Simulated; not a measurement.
# CdS: varying the input, part 2 of 2

Aim: change settings of a sound input for CdS at random, sound and unsound, see how each run ends, and step back from each failure until it runs.

DFT PBE, scalar-relativistic, plane waves, PAW for the reference; the trials change it, as their inputs show. The steps go on from the part before.

These settings were drawn at random to show what each does; none of the numbers is a converged property of the crystal.

The input of step 2, to which the differences refer:

```yaml
crystal:
  lattice:
    - [0.0, 2.753244, 2.753244]
    - [2.753244, 0.0, 2.753244]
    - [2.753244, 2.753244, 0.0]
  atoms:
    - { symbol: Cd, position: [0.0, 0.0, 0.0] }
    - { symbol: S, position: [0.5, 0.5, 0.5] }
basis:
  ecutwfc: 420
kpoints:
  mp_grid: { grid: [4, 4, 4] }
hamiltonian:
  xc: pbe
scf:
  occupations: { method: gaussian, width: 0.1 }
output:
  forces: true
  stress: true
  eigenvalues: true
```

## (9) Trial 5

input.yaml: that of step 2 with these lines changed.

```diff
@@ -11,7 +11,9 @@
 kpoints:
-  mp_grid: { grid: [4, 4, 4] }
+  mp_grid: { grid: [2, 2, 2] }
 hamiltonian:
-  xc: pbe
+  xc: pbesol
 scf:
-  occupations: { method: gaussian, width: 0.1 }
+  occupations: { method: cold }
+  max_iter: 80
+  convergence: { dr2_threshold: "1e-5 eV" }
 output:
@@ -20 +22,3 @@
   eigenvalues: true
+dielectric:
+  field_mesh: kpoints
```

The run is started by

```bash
> dft run input.yaml --threads 1 --pin off --max-ram 1331MiB --backend cpu --events-out ev --progress --plain --runs-dir out
```

Output:

```text
Error: dielectric: with output.stress: true / relax.cell: / md.ensemble: npt_langevin / elastic: — a dielectric run assembles no stress — the request is not carried onto its reference SCF, so the run would end without the tensor the deck asked for; drop the stress request and compute the stress in a separate scf run of the same crystal
```

Wall time 0.05 s (1 thread, shared host); peak memory 0.06 GiB.

The program refuses the input.

## (10) Trial 5, with the task set back

input.yaml: that of step 9 with these lines changed.

```diff
@@ -22,3 +22 @@
   eigenvalues: true
-dielectric:
-  field_mesh: kpoints
```

The run is started by

```bash
> dft run input.yaml --threads 1 --pin off --max-ram 1331MiB --backend cpu --events-out ev --progress --plain --runs-dir out
```

Output, shortened:

```text
Warning: scf.convergence.dr2_threshold = 1e-5 eV is looser than this run's default, which is 1e-7 eV or tighter. The error in the forces grows as the threshold's square root, so leave the key out unless less accurate forces are enough
Warning: output.stress: scf.convergence.dr2_threshold = 1e-5 eV is looser than the 2e-10 eV advised for a printed stress (1e-10 eV for each atom of the cell: 2). What an SCF threshold leaves in a stress goes as its square root, and in the free energy as the threshold itself, and one [...]
Warning: RAYON_NUM_THREADS=1 ignored (pool sized by the plan → 1); use --threads N
[...]
Pseudopotentials: kind: paw
Pseudopotential: Cd, paw, valence charge 20, recommended cutoff 420 eV (normal), Cd.paw
Pseudopotential: S, paw, valence charge 6, recommended cutoff 420 eV (normal), S.paw
Functional definition: PBEsol
[...]
Crystal: 2 atoms, lattice volume = 41.741 Å³
Basis set: ecut = 420 eV, 869 PW (Γ), exchange–correlation on 54×54×54 points (8 copies of the dense FFT grid, shifted against one another)
Bands: 17, of which v1, the nominal top of the filled ones, is band 13 counted from 1 (12 counted from 0)
[...]
SCF converged after 6 iterations
Stability not checked: this state was not tested for a lower state beside it, because cold or Methfessel-Paxton smearing, or corrected tetrahedra, fill the levels in a way that the test cannot read (fill_not_monotonic; see scf.lower_state_search)
Free energy (F): -9068.242710 eV
[...]
E sigma→0 (E₀):  -9068.234563 eV
Entropy (-TS):   -0.024441 eV (-12.221 meV/atom)
Fermi energy:    9.461856 eV
Step filling:    the computed levels leave a gap of 0.0352 eV = 0.4 smearing widths at the electron count; against every level under it full and every level over it empty, smearing changes F+E_penalty+E_count by -10.193 meV and its σ→0 estimate by -2.046 meV
[...]
--- Forces (eV/Å), atoms counted from 1 ---
  atom   1  Cd     0.00000000    -0.00000000    -0.00000000
  atom   2  S      0.00000000     0.00000000    -0.00000000
[...]
--- Stress (GPa, compression-positive) ---
        2.388971       0.000000      -0.000000
        0.000000       2.388971      -0.000000
        0.000000       0.000000       2.388971
  P = ⅓ Tr σ = 2.3890 GPa (23.890 kbar)
--- Band table (eV) ---
  k-point 0: bands = ["-92.1544", "-53.2532", "-53.2532", "-53.2532", "-3.2703", "1.7322", "1.7322", "1.7322", "1.7383", "1.7383", "8.6821", "8.6821", "8.6821", "10.0708", "18.4144", "18.4144", "18.4144"]
[...]
```

It took 1.8 s on 1 thread of an x86-64 CPU, shared host; peak memory 0.29 GiB.

It warns that the SCF threshold is loose for the forces; that the typed SCF threshold is loose for the stress.

## (11) Trial 6

input.yaml: that of step 2 with these lines changed.

```diff
@@ -9,9 +9,17 @@
 basis:
-  ecutwfc: 420
+  ecutwfc: high
 kpoints:
-  mp_grid: { grid: [4, 4, 4] }
+  mp_grid: { grid: [1, 3, 5], shift: [0.5, 0.5, 0] }
 hamiltonian:
-  xc: pbe
+  xc: pw91
+  pseudopotentials: { kind: nc }
 scf:
-  occupations: { method: gaussian, width: 0.1 }
+  occupations: { method: tetrahedron }
+  mixing:
+    algorithm: anderson
+    beta: 0.053
+    ndim: 2
+    preconditioner: none
+    q_tf: 0.51
+  max_iter: 60
 output:
```

The run is started by

```bash
> dft run input.yaml --threads 1 --pin off --max-ram 1331MiB --backend cpu --events-out ev --progress --plain --runs-dir out
```

Output:

```text
Error: YAML parse error: error: line 10 column 12: expected `<number> [<unit>]`, got `high`
  --> <input>:10:12
   |
 8 |     - { symbol: S, position: [0.5, 0.5, 0.5] }
 9 | basis:
10 |   ecutwfc: high
   |            ^ expected `<number> [<unit>]`, got `high`
11 | kpoints:
12 |   mp_grid: { grid: [1, 3, 5], shift: [0.5, 0.5, 0] }
   |
```

It took 0.05 s on 1 thread, shared host; peak memory 0.06 GiB.

The program refuses the input.

## (12) Trial 6, with the wavefunction cutoff set back

input.yaml: that of step 11 with these lines changed.

```diff
@@ -8,4 +8,3 @@
     - { symbol: S, position: [0.5, 0.5, 0.5] }
-basis:
-  ecutwfc: high
+basis: {}
 kpoints:
```

The run is started by

```bash
> dft run input.yaml --threads 1 --pin off --max-ram 1331MiB --backend cpu --events-out ev --progress --plain --runs-dir out
```

Output:

```text
Error: YAML parse error: error: line 13 column 7: hamiltonian.xc: unknown variant `pw91`, expected one of `lda`, `lda-pw`, `pw92`, `pbe`, `pbesol`, `rpbe`, `revpbe`, `blyp`, `pbe0`, `revpbe0`, `b3lyp`, `b3lyp5`, `hse06`, `wpbeh`, `hiss`, `lc_wpbe`, `cam_b3lyp`, `hf`, `r2scan`, `r2scanh`, `r2scan0`, `r2scan50`
  --> <input>:13:7
   |
11 |   mp_grid: { grid: [1, 3, 5], shift: [0.5, 0.5, 0] }
12 | hamiltonian:
13 |   xc: pw91
   |       ^ hamiltonian.xc: unknown variant `pw91`, expected one of `lda`, `lda-pw`, `pw92`, `pbe`, `pbesol`, `rpbe`, `revpbe`, `blyp`, `pbe0`, `revpbe0`, `b3lyp`, `b3lyp5`, `hse06`, `wpbeh`, `hiss`, `lc_wpbe`, `cam_b3lyp`, `hf`, `r2scan`, `r2scanh`, `r2scan0`, `r2scan50`
14 |   pseudopotentials: { kind: nc }
15 | scf:
   |
```

Run time: 0.05 s. Hardware: 1 thread, shared host; peak memory 0.06 GiB.

The program refuses the input.

## (13) Trial 6, with the functional set back

input.yaml: that of step 12 with these lines changed.

```diff
@@ -12,3 +12,3 @@
 hamiltonian:
-  xc: pw91
+  xc: pbe
   pseudopotentials: { kind: nc }
```

The run is started by

```bash
> dft run input.yaml --threads 1 --pin off --max-ram 1331MiB --backend cpu --events-out ev --progress --plain --runs-dir out
```

Output:

```text
Error: inconsistent input (scf.mixing.q_tf, scf.mixing.preconditioner): is only consumed by preconditioner: auto | kerker | kerker_dos | resta | local_kerker
```

It took 0.06 s on 1 thread, shared host; peak memory 0.06 GiB.

The program refuses the input.

## (14) Trial 6, with the mixing set back

input.yaml: that of step 13 with these lines changed.

```diff
@@ -16,8 +16,2 @@
   occupations: { method: tetrahedron }
-  mixing:
-    algorithm: anderson
-    beta: 0.053
-    ndim: 2
-    preconditioner: none
-    q_tf: 0.51
   max_iter: 60
```

The run is started by

```bash
> dft run input.yaml --threads 1 --pin off --max-ram 1331MiB --backend cpu --events-out ev --progress --plain --runs-dir out
```

Output, shortened:

```text
Warning: output.forces, output.stress, relax.cell or npt_langevin: where a Kohn–Sham band that disperses or a degenerate level is filled in part under the method tetrahedron, the forces or the stress that this run publishes need not agree with its energy (scf.occupations.method in the [...]
Warning: crystal.symmetry: narrowed to the stabiliser of the k-point mesh — unitary ops 48 → 2; excluded 46 operations that carry a point of the 1×3×5 mesh (shift [0.5, 0.5, 0]) off the mesh (the run samples exactly the mesh kpoints.mp_grid names, as under crystal.symmetry.detect: false, [...]
Warning: RAYON_NUM_THREADS=1 ignored (pool sized by the plan → 1); use --threads N
band count auto-derived: 18 (N_el = 26.0; filled up to band 13; 17 by the electrons, moments and atoms)
[...]
Pseudopotentials: kind: nc
Pseudopotential: Cd, nc, valence charge 20, recommended cutoff 1071 eV (normal), Cd.nc.paw
Pseudopotential: S, nc, valence charge 6, recommended cutoff 770 eV (normal), S.nc.paw (PseudoDojo's, or run here from an input of PseudoDojo's: the run reads no file of this project's for it)
Functional definition: PBE
[...]
Crystal: 2 atoms, lattice volume = 41.741 Å³
[...]
Symmetry: 2 space group operations
k-points: 8 of 15
[...]
SCF iter   1: F=—  HF=-5068.526421 eV  |F-HF|=—  |Δ(HF+E_count)|=         —  Δρ=3.96e-2  dr2=3.44e-1  ethr=3.10e-3  ⟨swp⟩=8.4  Hψ=935  notcnv=0
[...]
SCF iter   7: F=-5068.451743 eV  HF=-5068.451743 eV  |F-HF|=1.06e-8  |Δ(HF+E_count)|=   8.09e-8  Δρ=9.66e-6  dr2=1.90e-8  ethr=3.85e-10  ⟨swp⟩=9.9  Hψ=741  notcnv=0
[...]
SCF converged after 7 iterations
Stability not checked: this state was not tested for a lower state beside it, because cold or Methfessel-Paxton smearing, or corrected tetrahedra, fill the levels in a way that the test cannot read (fill_not_monotonic; see scf.lower_state_search)
Free energy (F): -5068.451743 eV
[...]
E sigma→0 (E₀):  -5068.451743 eV
Fermi energy:    9.269501 eV
[...]
--- Forces (eV/Å), atoms counted from 1 ---
  atom   1  Cd     0.00000000     0.00000000     0.00000000
  atom   2  S      0.00000000     0.00000000     0.00000000
[...]
--- Stress (GPa, compression-positive) ---
       -7.976536      -0.097314      -0.036947
       -0.097314      -0.698007       4.565143
       -0.036947       4.565143      -2.546334
  P = ⅓ Tr σ = -3.7403 GPa (-37.403 kbar)
--- Band table (eV; the first three rows and the last of 8) ---
  k-point 0: bands = ["-91.9675", "-53.0819", "-53.0106", "-53.0033", "-2.3277", "1.7598", "1.8336", "1.8698", "2.1903", "2.2232", "4.9322", "8.2720", "8.7151", "13.0889", "14.6088", "16.4652", "17.3026", "20.5322"]
[...]
```

Wall time 3.8 s (1 thread of an x86-64 CPU, shared host); peak memory 0.33 GiB.

The run converges in 7 SCF iterations on 8 irreducible k-points: pressure -3.74 GPa, gap between the k-points 0.48 eV. It warns that the mesh lowers the symmetry; that forces and stress under tetrahedra may miss the energy's slope.

## (15) The trials side by side

What follows sums up all 2 parts.

```
trial                                                                                                          keys drawn  first outcome                                             set back  last run, energy against the reference (per atom)  its CPU time
    1                                                                                                  the density cutoff      converged                                                 none                                           0.34 meV         1.5 s
    2                    the wavefunction cutoff, the SCF limits, the k-points, the occupations, the task, the functional        refused                        the occupations, the k-points                                                n/a         2.3 s
    3                                                                                              the k-points, the task      converged                                                 none                                            834 meV         1.6 s
    4                                                                                          the potentials, the solver      converged                                                 none                                                n/a         2.7 s
    5                                             the SCF limits, the k-points, the occupations, the task, the functional        refused                                             the task                                                n/a         1.3 s
    6  the wavefunction cutoff, the SCF limits, the k-points, the mixing, the occupations, the potentials, the functional        refused  the wavefunction cutoff, the functional, the mixing                                                n/a         2.9 s
```

Of the 6 drawn inputs in this table 3 converged at once. Energies (at zero smearing) are compared only where functional, U, dispersion, potentials, charge, fields and number of atoms are the reference's. These settings were drawn at random to show what each does; none of the numbers is a converged property of the crystal.
